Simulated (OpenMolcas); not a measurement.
# Re⁴⁺ among point charges: CASSCF and CASPT2 levels and susceptibility

Aim: the splitting of the states of Re⁴⁺ in the field of 4 point charges, its lowest levels with spin-orbit coupling and its magnetic susceptibility.

Method: state-averaged CASSCF and CASPT2, spin-orbit coupling by RASSI with atomic mean-field integrals. Code: OpenMolcas 26.06.

**1. The atom as given**

| Quantity | Value |
| --- | --- |
| Species | Re⁴⁺ (rhenium, Z = 75, 71 electrons) |
| Basis | ANO-RCC-VDZP [7s6p4d2f1g], 68 functions |
| Scalar Hamiltonian | DKH2, point nucleus |
| Inactive shells | 1s 2s 2p 3s 3p 3d 4s 4p 4d 4f 5s 5p |
| Active space | 3 electrons in 5 orbitals (5d) |
| Some configurations of this space | 5d3 |
| Orbitals | optimised for each spin and parity, averaged over all roots |

Outer shells as boxes (Hund's rule):

5d3
```
5d [↑ ][↑ ][↑ ][  ][  ]
```

The ion sits among 4 point charges of -1.5 e arranged as a square (D4h), 2.44 Å from the ion.

Each step is its own input file, run in one work folder so that later steps find the files of earlier ones. Labels, J, g values, rates, χT and fits are worked out afterwards by a script from the matrices that RASSI stores. The input lists half of the charges; inversion (Group=XYZ) makes the rest.

**2. One- and two-electron integrals**

a.inp reads:

```
&GATEWAY
Coord
1

Re 0.0 0.0 0.0
Basis=ANO-RCC-VDZP
Group=XYZ
NoMove
AngMom=0.0 0.0 0.0
AMFI
XField
2 Angstrom 0
2.440000 0.000000 0.000000 -1.500000
0.000000 2.440000 0.000000 -1.500000
&SEWARD
```

Started as:

```sh
OMP_NUM_THREADS=1 MOLCAS_MEM=1689 MOLCAS_PROJECT=a pymolcas a.inp > a.log
```

Log:

```text
Basis set label: RE.ANO-RCC...7S6P4D2F1G.

      Electronic valence basis set:
      ------------------
      Associated Effective Charge  75.000000 au
      Associated Actual Charge     75.000000 au
      Nuclear Model: Point charge

      Shell  nPrim  nBasis  Cartesian Spherical Contaminant
         s      24       7        X
         p      21       6        X
         d      15       4                 X
         f      11       2                 X
         g       4       1                 X
                  Relativistic Douglas-Kroll-Hess integrals:
                    - DKH order of Hamiltonian: 2
                    - DKH order of Properties : 0
                  Atomic mean-field integrals
```

**3. Reference wave functions, quartets of even parity, 10 roots**

a.inp reads:

```
&RASSCF
FileOrb=start.orb
Symmetry=1
Spin=4
nActEl=3 0 0
Inactive=15 19
Ras2=5 0
CIRoot=10 10 1
SDav=10
CIMx=300
Iter=120 100
PrWF=0.3
OrbListing=Nothing
MaxOrb=0
>>> COPY $Project.JobIph JOB001
```

start.orb holds the contracted functions of the basis, ordered by shell, or the orbitals of the step before.

Log (excerpt; [...] marks lines left out):

```text
[...]
      Number of active orbitals                  5
[...]
      Spin quantum number                      1.5
[...]
      Active orbitals                            5   0
[...]
      Number of CSFs                            10
      Number of root(s) required                10
[...]
      Convergence after 10 iterations
[...]
      Natural orbitals and occupation numbers for root  1
      sym 1:   0.871776   0.128224   1.000000   0.871776   0.128224
      Natural orbitals and occupation numbers for root  2
      sym 1:   0.881043   0.118957   1.000000   0.881043   0.118957
      Natural orbitals and occupation numbers for root  3
      sym 1:   0.881043   0.881043   1.000000   0.118957   0.118957
::    RASSCF root number  1 Total energy: -16678.57039071
::    RASSCF root number  2 Total energy: -16678.56906887
::    RASSCF root number  3 Total energy: -16678.56906887
[...]
::    RASSCF root number  7 Total energy: -16678.54410767
::    RASSCF root number  8 Total energy: -16678.50246485
::    RASSCF root number  9 Total energy: -16678.46710084
::    RASSCF root number 10 Total energy: -16678.46710084
```

**4. Reference wave functions, doublets of even parity, 40 roots**

a.inp reads:

```
&RASSCF
FileOrb=start.orb
Symmetry=1
Spin=2
nActEl=3 0 0
Inactive=15 19
Ras2=5 0
CIRoot=40 40 1
SDav=40
CIMx=300
Iter=120 100
PrWF=0.3
OrbListing=Nothing
MaxOrb=0
>>> COPY $Project.JobIph JOB002
```

Started as:

```sh
OMP_NUM_THREADS=1 MOLCAS_MEM=1689 MOLCAS_PROJECT=a pymolcas a.inp > a.log
```

Log (excerpt; [...] marks lines left out):

```text
[...]
      Number of active orbitals                  5
[...]
      Spin quantum number                      0.5
[...]
      Active orbitals                            5   0
[...]
      Number of CSFs                            40
      Number of root(s) required                40
[...]
      Convergence after  7 iterations
[...]
      Natural orbitals and occupation numbers for root  1
      sym 1:   0.965556   0.132651   0.880781   0.965556   0.055457
      Natural orbitals and occupation numbers for root  2
      sym 1:   0.234421   0.804378   1.639666   0.234421   0.087114
      Natural orbitals and occupation numbers for root  3
      sym 1:   0.939226   0.297356   1.419940   0.306447   0.037031
::    RASSCF root number  1 Total energy: -16678.51067036
::    RASSCF root number  2 Total energy: -16678.50970788
::    RASSCF root number  3 Total energy: -16678.50923886
[...]
::    RASSCF root number 27 Total energy: -16678.43065817
::    RASSCF root number 28 Total energy: -16678.43065817
::    RASSCF root number 29 Total energy: -16678.41616378
::    RASSCF root number 30 Total energy: -16678.41272413
```

**5. RASSI: spin-orbit coupling between the states**

a.inp reads:

```
&RASSI
NrOfJobIphs=2 10 40
1 2 3 4 5 6 7 8 9 10
1 2 3 4 5 6 7 8 9 10 11 12 13 14 15 16 17 18 19 20 21 22 23 24 25 26 27
28 29 30 31 32 33 34 35 36 37 38 39 40
IphNames
JOB001
JOB002
EJob
SpinOrbit
DIPRint=1.0
SOCoupling=1000.0
Subsets=2
Property=9
'ANGMOM' 1 'ANGMOM' 2 'ANGMOM' 3 'MLTPL  1' 1 'MLTPL  1' 2 'MLTPL  1' 3
'AMFI' 1 'AMFI' 2 'AMFI' 3
SOProperty=3
'ANGMOM' 1 'ANGMOM' 2 'ANGMOM' 3
```

Log:

```text
SPIN-FREE ENERGIES:
  (Shifted by EMIN (a.u.) =     -16678.5703907066)

 SF State       Relative EMIN(au)   Rel lowest level(eV)    D:o, cm**(-1)      L_eff

     1             0.0000000000        0.0000000000              0.0000         2.3
     2             0.0013218416        0.0359691414            290.1107         2.9
     3             0.0013218416        0.0359691414            290.1107         2.9
     4             0.0090323025        0.2457814727           1982.3613         3.0
     5             0.0218894921        0.5956434251           4804.1882         2.9
     6             0.0218894921        0.5956434251           4804.1882         2.9
     7             0.0262830408        0.7151979754           5768.4607         3.0
    11             0.0597203431        1.6250733235          13107.1003         4.8
    12             0.0606828240        1.6512637624          13318.3404         3.7
    13             0.0611518461        1.6640265037          13421.2789         4.6
    14             0.0611518461        1.6640265037          13421.2789         4.6
    15             0.0624999951        1.7007115077          13717.1634         3.4
    16             0.0624999951        1.7007115077          13717.1634         3.4
    17             0.0638927638        1.7386106750          14022.8408         3.8
    18             0.0660782278        1.7980801790          14502.4947         3.9
    19             0.0675860841        1.8391110393          14833.4309         4.3
     8             0.0679258564        1.8483567153          14908.0023         2.1
    20             0.0712009141        1.9374755754          15626.7944         3.8
    21             0.0712009141        1.9374755754          15626.7944         3.8
    22             0.0769264772        2.0932760844          16883.4102         3.1
    23             0.0769264772        2.0932760844          16883.4102         3.1
    24             0.0775047158        2.1090107588          17010.3189         4.3
    25             0.0795026055        2.1633761057          17448.8050         3.9
    26             0.0796717438        2.1679785931          17485.9266         3.9
    27             0.0911257075        2.4796568225          19999.7811         3.2
    28             0.0979258409        2.6646978801          21492.2378         4.5
    29             0.0979258409        2.6646978801          21492.2378         4.5
    30             0.1013651732        2.7582868809          22247.0840         3.3
    31             0.1014192799        2.7597591979          22258.9591         1.7
     9             0.1032898645        2.8106603984          22669.5049         1.3
    10             0.1032898645        2.8106603984          22669.5049         1.3
    32             0.1094719502        2.9788835208          24026.3159         3.6
    33             0.1152874605        3.1371316165          25302.6729         2.7
    34             0.1152874605        3.1371316165          25302.6729         2.7
    35             0.1207060327        3.2845784788          26491.9120         4.8
    36             0.1273258477        3.4647128218          27944.7935         3.8
    37             0.1397325344        3.8023159642          30667.7465         4.8
    38             0.1397325344        3.8023159642          30667.7465         4.8
    39             0.1542269227        4.1967283623          33848.8970         3.0
    40             0.1576665754        4.2903260821          34603.8135         3.2
Eigenvalues of complex Hamiltonian:
   -----------------------------------
  (Shifted by EMIN (a.u.) =     -16678.5703907066)

 SO State       Relative EMIN(au)   Rel lowest level(eV)    D:o, cm**(-1)     J-value

     1            -0.0461132497        0.0000000000              0.0000         0.9
     2            -0.0461132497        0.0000000000              0.0000         0.9
     3            -0.0345585305        0.3144199247           2535.9677         1.4
     4            -0.0345585305        0.3144199247           2535.9677         1.4
     5            -0.0230143227        0.6285538220           5069.6285         1.8
     6            -0.0230143227        0.6285538220           5069.6285         1.8
     7            -0.0174118450        0.7810050073           6299.2302         1.6
     8            -0.0174118450        0.7810050073           6299.2302         1.6
     9            -0.0130925928        0.8985378481           7247.1965         2.3
    10            -0.0130925928        0.8985378481           7247.1965         2.3
    11             0.0006633894        1.2728571925          10266.2856         2.8
    12             0.0006633894        1.2728571925          10266.2856         2.8
    13             0.0006879384        1.2735252060          10271.6735         2.7
    14             0.0006879384        1.2735252060          10271.6735         2.7
    15             0.0037148737        1.3558923104          10936.0090         2.5
    16             0.0037148737        1.3558923104          10936.0090         2.5
    17             0.0085714700        1.4880470285          12001.9087         2.6
    18             0.0085714700        1.4880470285          12001.9087         2.6
    19             0.0141666425        1.6402994287          13229.9071         3.6
    20             0.0141666425        1.6402994287          13229.9071         3.6
    21             0.0187878442        1.7660487316          14244.1436         3.8
    22             0.0187878442        1.7660487316          14244.1436         3.8
    23             0.0238519959        1.9038513203          15355.5965         1.9
    24             0.0238519959        1.9038513203          15355.5965         1.9
    25             0.0255879377        1.9510887042          15736.5917         3.7
    26             0.0255879377        1.9510887042          15736.5917         3.7
    27             0.0287856290        2.0381023162          16438.4038         3.0
    28             0.0287856290        2.0381023162          16438.4038         3.0
    29             0.0366605796        2.2523906384          18166.7557         3.4
    30             0.0366605796        2.2523906384          18166.7557         3.4
    31             0.0390187301        2.3165591835          18684.3099         1.8
    32             0.0390187301        2.3165591835          18684.3099         1.8
    33             0.0481183963        2.5641737153          20681.4558         3.4
    34             0.0481183963        2.5641737153          20681.4558         3.4
    35             0.0500737994        2.6173829426          21110.6171         3.2
    36             0.0500737994        2.6173829426          21110.6171         3.2
    37             0.0509678954        2.6417125364          21306.8485         3.5
    38             0.0509678954        2.6417125364          21306.8485         3.5
    39             0.0545532459        2.7392748936          22093.7420         3.0
    40             0.0545532459        2.7392748936          22093.7420         3.0
    41             0.0550296288        2.7522379317          22198.2960         3.2
Weights of the five most important spin-orbit-free states for each spin-orbit state.

 SO State  Total energy (au)           Spin-free states, spin, and weights
 -------------------------------------------------------------------------------------------------------
    1        -0.046113       3 1.5  0.2759    2 1.5  0.2759    4 1.5  0.1111    1 1.5  0.0508    6 1.5  0.0403
    2        -0.046113       3 1.5  0.2759    2 1.5  0.2759    4 1.5  0.1111    1 1.5  0.0508    6 1.5  0.0403
    3        -0.034559       1 1.5  0.2748    4 1.5  0.1601    5 1.5  0.1186    6 1.5  0.1186    7 1.5  0.0787
    4        -0.034559       1 1.5  0.2748    4 1.5  0.1601    5 1.5  0.1186    6 1.5  0.1186    7 1.5  0.0787
    5        -0.023014       1 1.5  0.3007    2 1.5  0.2544    3 1.5  0.2544    4 1.5  0.0486    5 1.5  0.0359
    6        -0.023014       1 1.5  0.3007    2 1.5  0.2544    3 1.5  0.2544    4 1.5  0.0486    5 1.5  0.0359
    7        -0.017412       1 1.5  0.2056    3 1.5  0.2019    2 1.5  0.2019    6 1.5  0.0852    5 1.5  0.0852
    8        -0.017412       1 1.5  0.2056    3 1.5  0.2019    2 1.5  0.2019    6 1.5  0.0852    5 1.5  0.0852
    9        -0.013093       4 1.5  0.3371    1 1.5  0.2090    7 1.5  0.1270    6 1.5  0.0820    5 1.5  0.0820
   10        -0.013093       4 1.5  0.3371    1 1.5  0.2090    7 1.5  0.1270    6 1.5  0.0820    5 1.5  0.0820
   11         0.000663       4 1.5  0.3823    1 1.5  0.1642    7 1.5  0.1436    5 1.5  0.0563    6 1.5  0.0563
   12         0.000663       4 1.5  0.3823    1 1.5  0.1642    7 1.5  0.1436    5 1.5  0.0563    6 1.5  0.0563
```

These steps: 8.4 s of run time, 1 thread of AMD EPYC 9R45 (Zen 5), shared host.

Spin-free states, with their symmetry labels:

```csv
state,degeneracy,E (cm-1),free-ion L (%)
4A2,1,0,F (55)
4E,2,290,F (97)
4B1,1,1982,F (100)
4E,2,4804,F (92)
4B2,1,5768,F (100)
2A2,1,13107,H (88)
2B2,1,13318,G (65)
2E,2,13421,H (71)
2E,2,13717,G (46)
2B1,1,14023,G (46)
2A1,1,14502,G (91)
2B2,1,14833,H (68)
4A2,1,14908,P (55)
2E,2,15627,G (84)
2E,2,16883,P (41)
2B1,1,17010,G (47)
2A1,1,17449,G (86)
2A2,1,17486,G (75)
2B1,1,20000,D (65)
2E,2,21492,H (73)
2B2,1,22247,D (55)
2A2,1,22259,P (85)
4E,2,22670,P (89)
2A1,1,24026,D (55)
```

With spin-orbit coupling:

```csv
E (cm-1),Degeneracy,Label,2S+1,g
0.0,2,E3/2,4,0.55 0.55 1.06
2536,2,E1/2,4,0.42 0.42 0.51
5070,2,E3/2,4,1.78 2.00 2.00
6299,2,E3/2,4,1.01 1.01 1.90
7247,2,E1/2,4,0.35 2.79 2.79
10266,2,E3/2,4,1.94 2.28 2.28
10272,2,E1/2,4,0.72 3.09 3.09
10936,2,E1/2,4,1.86 1.86 2.92
12002,2,E3/2,4,1.04 1.04 4.76
13230,2,E1/2,4,1.15 2.35 2.35
14244,2,E3/2,4,1.76 1.99 1.99
15356,2,E1/2,4,0.46 0.46 10.67
15737,2,E3/2,4,2.48 2.48 5.37
16438,2,E1/2,4,0.46 0.46 8.36
18167,2,E1/2,2,1.18 3.35 3.35
18684,2,E3/2,2,0.12 0.12 3.99
20681,2,E3/2,2,1.29 1.29 3.11
21111,2,E1/2,2,0.89 1.78 1.78
21307,2,E3/2,2,1.70 1.70 2.35
22094,2,E1/2,2,1.06 3.08 3.08
22198,2,E3/2,2,1.07 1.07 4.08
22522,2,E1/2,2,0.50 1.03 1.03
24505,2,E1/2,2,0.20 0.20 4.77
24705,2,E3/2,2,0.51 0.51 4.01
```

The table of states holds 24 of 37 computed; the rest, higher up, is left out. Principal g values are given for doublets only; a zero marks a field direction without first-order Zeeman splitting.

Powder χT (cm³ K/mol): 0.05 at 2 K, 0.05 at 5 K, 0.05 at 10 K, 0.06 at 20 K, 0.06 at 50 K, 0.06 at 100 K, 0.07 at 150 K, 0.07 at 200 K, 0.08 at 250 K, 0.09 at 300 K.

Orbitals of the lowest block (energies include the constant potential of the surroundings):

```csv
shell,space,energy (hartree),mean occupation,⟨r²⟩ (bohr²)
1s,inactive,-2643.2414,2.000,0.000416
2s,inactive,-464.1487,2.000,0.00679
2p,inactive,-406.7966,6.000,0.00563
3s,inactive,-110.0594,2.000,0.0443
3p,inactive,-92.7325,6.000,0.0450
3d,inactive,-72.2278,10.000,0.0377
4s,inactive,-24.4656,2.000,0.220
4p,inactive,-18.6484,6.000,0.248
4d,inactive,-11.0392,10.000,0.290
4f,inactive,-2.5678,14.000,0.404
5s,inactive,-4.0289,2.000,1.23
5p,inactive,-2.4169,6.000,1.60
5d,RAS2,,3.000,3.03
```

**6. CASPT2: IPEA 0.25, imaginary shift 0.1 (closed shells correlated: 5s 5p)**

a.inp reads:

```
>>> COPY JOB001 $Project.JobIph
&CASPT2
Multistate=10 1 2 3 4 5 6 7 8 9 10
NoMult
Frozen=14 16
IPEA=0.25
Imaginary=0.1
MaxIter=60
WThr=0.0 0.3 0.05
PrWF=0.5
NoMix
>>> COPY JOB002 $Project.JobIph
&CASPT2
Multistate=40 1 2 3 4 5 6 7 8 9 10 11 12 13 14 15 16 17 18 19 20 21 22
23 24 25 26 27 28 29 30 31 32 33 34 35 36 37 38 39 40
NoMult
Frozen=14 16
IPEA=0.25
Imaginary=0.1
MaxIter=60
WThr=0.0 0.3 0.05
PrWF=0.5
NoMix
```

Started as:

```sh
OMP_NUM_THREADS=1 MOLCAS_MEM=1689 MOLCAS_PROJECT=a pymolcas a.inp > a.log
```

Log (excerpt; [...] marks lines left out):

```text
[...]
      Active orbitals                            5   0
[...]
      E2 (Variational):          -0.1774150532
      Total energy:          -16678.7478057598
[...]
::    CASPT2 Root  1     Total energy: -16678.74780576
::    CASPT2 Root  2     Total energy: -16678.74369668
[...]
::    CASPT2 Root 27     Total energy: -16678.60899618
::    CASPT2 Root 28     Total energy: -16678.60899618
::    CASPT2 Root 29     Total energy: -16678.60398104
::    CASPT2 Root 30     Total energy: -16678.59859464
```

This run: 4.4 s of run time, 1 thread of AMD EPYC 9R45 (Zen 5), shared host.

SS-CASPT2: lowest energy less the reference's lowest, -0.1774 hartree; reference weights 0.959 to 0.972.

States without spin-orbit coupling:

```csv
state,degeneracy,E (cm-1),free-ion L (%)
4A2,1,0,F (55)
4E,2,902,F (97)
4B1,1,2929,F (100)
4E,2,5391,F (92)
4B2,1,6810,F (100)
2B2,1,12752,G (65)
2A2,1,12774,H (88)
2E,2,13124,H (71)
2E,2,13159,G (46)
2B1,1,13230,G (46)
2A1,1,13677,G (91)
2B2,1,14130,H (68)
2E,2,14848,G (84)
4A2,1,14884,P (55)
2E,2,15224,P (41)
2B1,1,16477,G (47)
2A1,1,17046,G (86)
2A2,1,17052,G (75)
2B1,1,18624,D (65)
2A2,1,20261,P (85)
2E,2,21150,H (73)
2B2,1,21278,D (55)
4E,2,22207,P (89)
2A1,1,22950,D (55)
```

With spin-orbit coupling:

| E (cm-1) | Degeneracy | Label | 2S+1 | g |
| --- | --- | --- | --- | --- |
| 0 | 2 | E3/2 | 4 | 0.48 0.48 1.24 |
| 2500 | 2 | E1/2 | 4 | 0.29 0.29 0.71 |
| 5010 | 2 | E3/2 | 4 | 1.40 1.40 2.74 |
| 6390 | 2 | E3/2 | 4 | 0.44 0.44 2.85 |
| 7490 | 2 | E1/2 | 4 | 0.10 2.68 2.68 |
| 10230 | 2 | E1/2 | 4 | 1.48 2.73 2.73 |
| 10440 | 2 | E3/2 | 4 | 1.85 2.26 2.26 |
| 10970 | 2 | E1/2 | 4 | 2.00 2.00 4.78 |
| 12150 | 2 | E3/2 | 4 | 0.87 0.87 4.52 |
| 13070 | 2 | E1/2 | 4 | 1.30 1.97 1.97 |
| 13930 | 2 | E3/2 | 2 | 1.54 1.54 1.63 |
| 15400 | 2 | E1/2 | 4 | 0.56 0.56 10.59 |
| 15400 | 2 | E3/2 | 2 | 2.05 2.05 5.27 |
| 16530 | 2 | E1/2 | 4 | 0.52 0.52 8.23 |
| 17500 | 2 | E1/2 | 2 | 1.20 2.96 2.96 |
| 17770 | 2 | E3/2 | 2 | 0.17 0.17 3.87 |
| 19950 | 2 | E3/2 | 2 | 1.01 1.01 2.90 |
| 20350 | 2 | E1/2 | 2 | 0.89 1.35 1.35 |
| 20860 | 2 | E3/2 | 2 | 0.64 0.64 2.51 |
| 21120 | 2 | E1/2 | 2 | 1.35 1.48 1.48 |
| 21430 | 2 | E1/2 | 2 | 0.47 2.12 2.12 |
| 21490 | 2 | E3/2 | 2 | 0.92 0.92 4.25 |
| 23750 | 2 | E1/2 | 2 | 0.17 0.17 5.45 |
| 23980 | 2 | E3/2 | 2 | 0.40 0.40 4.30 |

Powder χT (cm³ K/mol): 0.06 at 2 K, 0.06 at 5 K, 0.06 at 10 K, 0.06 at 20 K, 0.07 at 50 K, 0.07 at 100 K, 0.08 at 150 K, 0.08 at 200 K, 0.09 at 250 K, 0.09 at 300 K.

**7. The methods side by side**

A. CASSCF
B. SS-CASPT2, IPEA 0.25, imaginary shift 0.1 (closed shells correlated: 5s 5p)

```csv
method,ground state,first state of that spin (cm-1),first gap with spin-orbit (cm-1),χT at 300 K
A,4A2,4E 290.1,2536.0,0.09
B,4A2,4E 901.8,2497.3,0.09
```

**8. Outcome**

| quantity | value |
| --- | --- |
| method | SS-CASPT2, IPEA 0.25, imaginary shift 0.1 (closed shells correlated: 5s 5p) |
| spin-free ground state | 4A2, 1-fold in its orbital part |
| first state of the same spin within the active space | 4E at 902 cm⁻¹ |
| lowest level | 2-fold E3/2, g = 0.48, 0.48, 1.24 |
| next level | 2497.3 cm⁻¹ |
| χT at 300 K | 0.09 cm³ K/mol |
| effective moment at 300 K | 0.87 μB |

Cost by method:

```csv
method,time of its own steps,time with the reference
A. CASSCF,8.4 s,8.4 s
"B. SS-CASPT2, IPEA 0.25, imaginary shift 0.1, +5s 5p",4.4 s,13 s
```

Times are of one thread on a shared host.

The spin-free ground state (4A2) comes to 55 % from free-ion F terms and keeps the highest spin of the shell. χT at 300 K is 0.09, against 1.88 cm³ K/mol for the spin alone, so spin-orbit coupling lowers it. The field of point charges can differ much from that of real complexes. This is an electrostatic model: the charges have no orbitals.
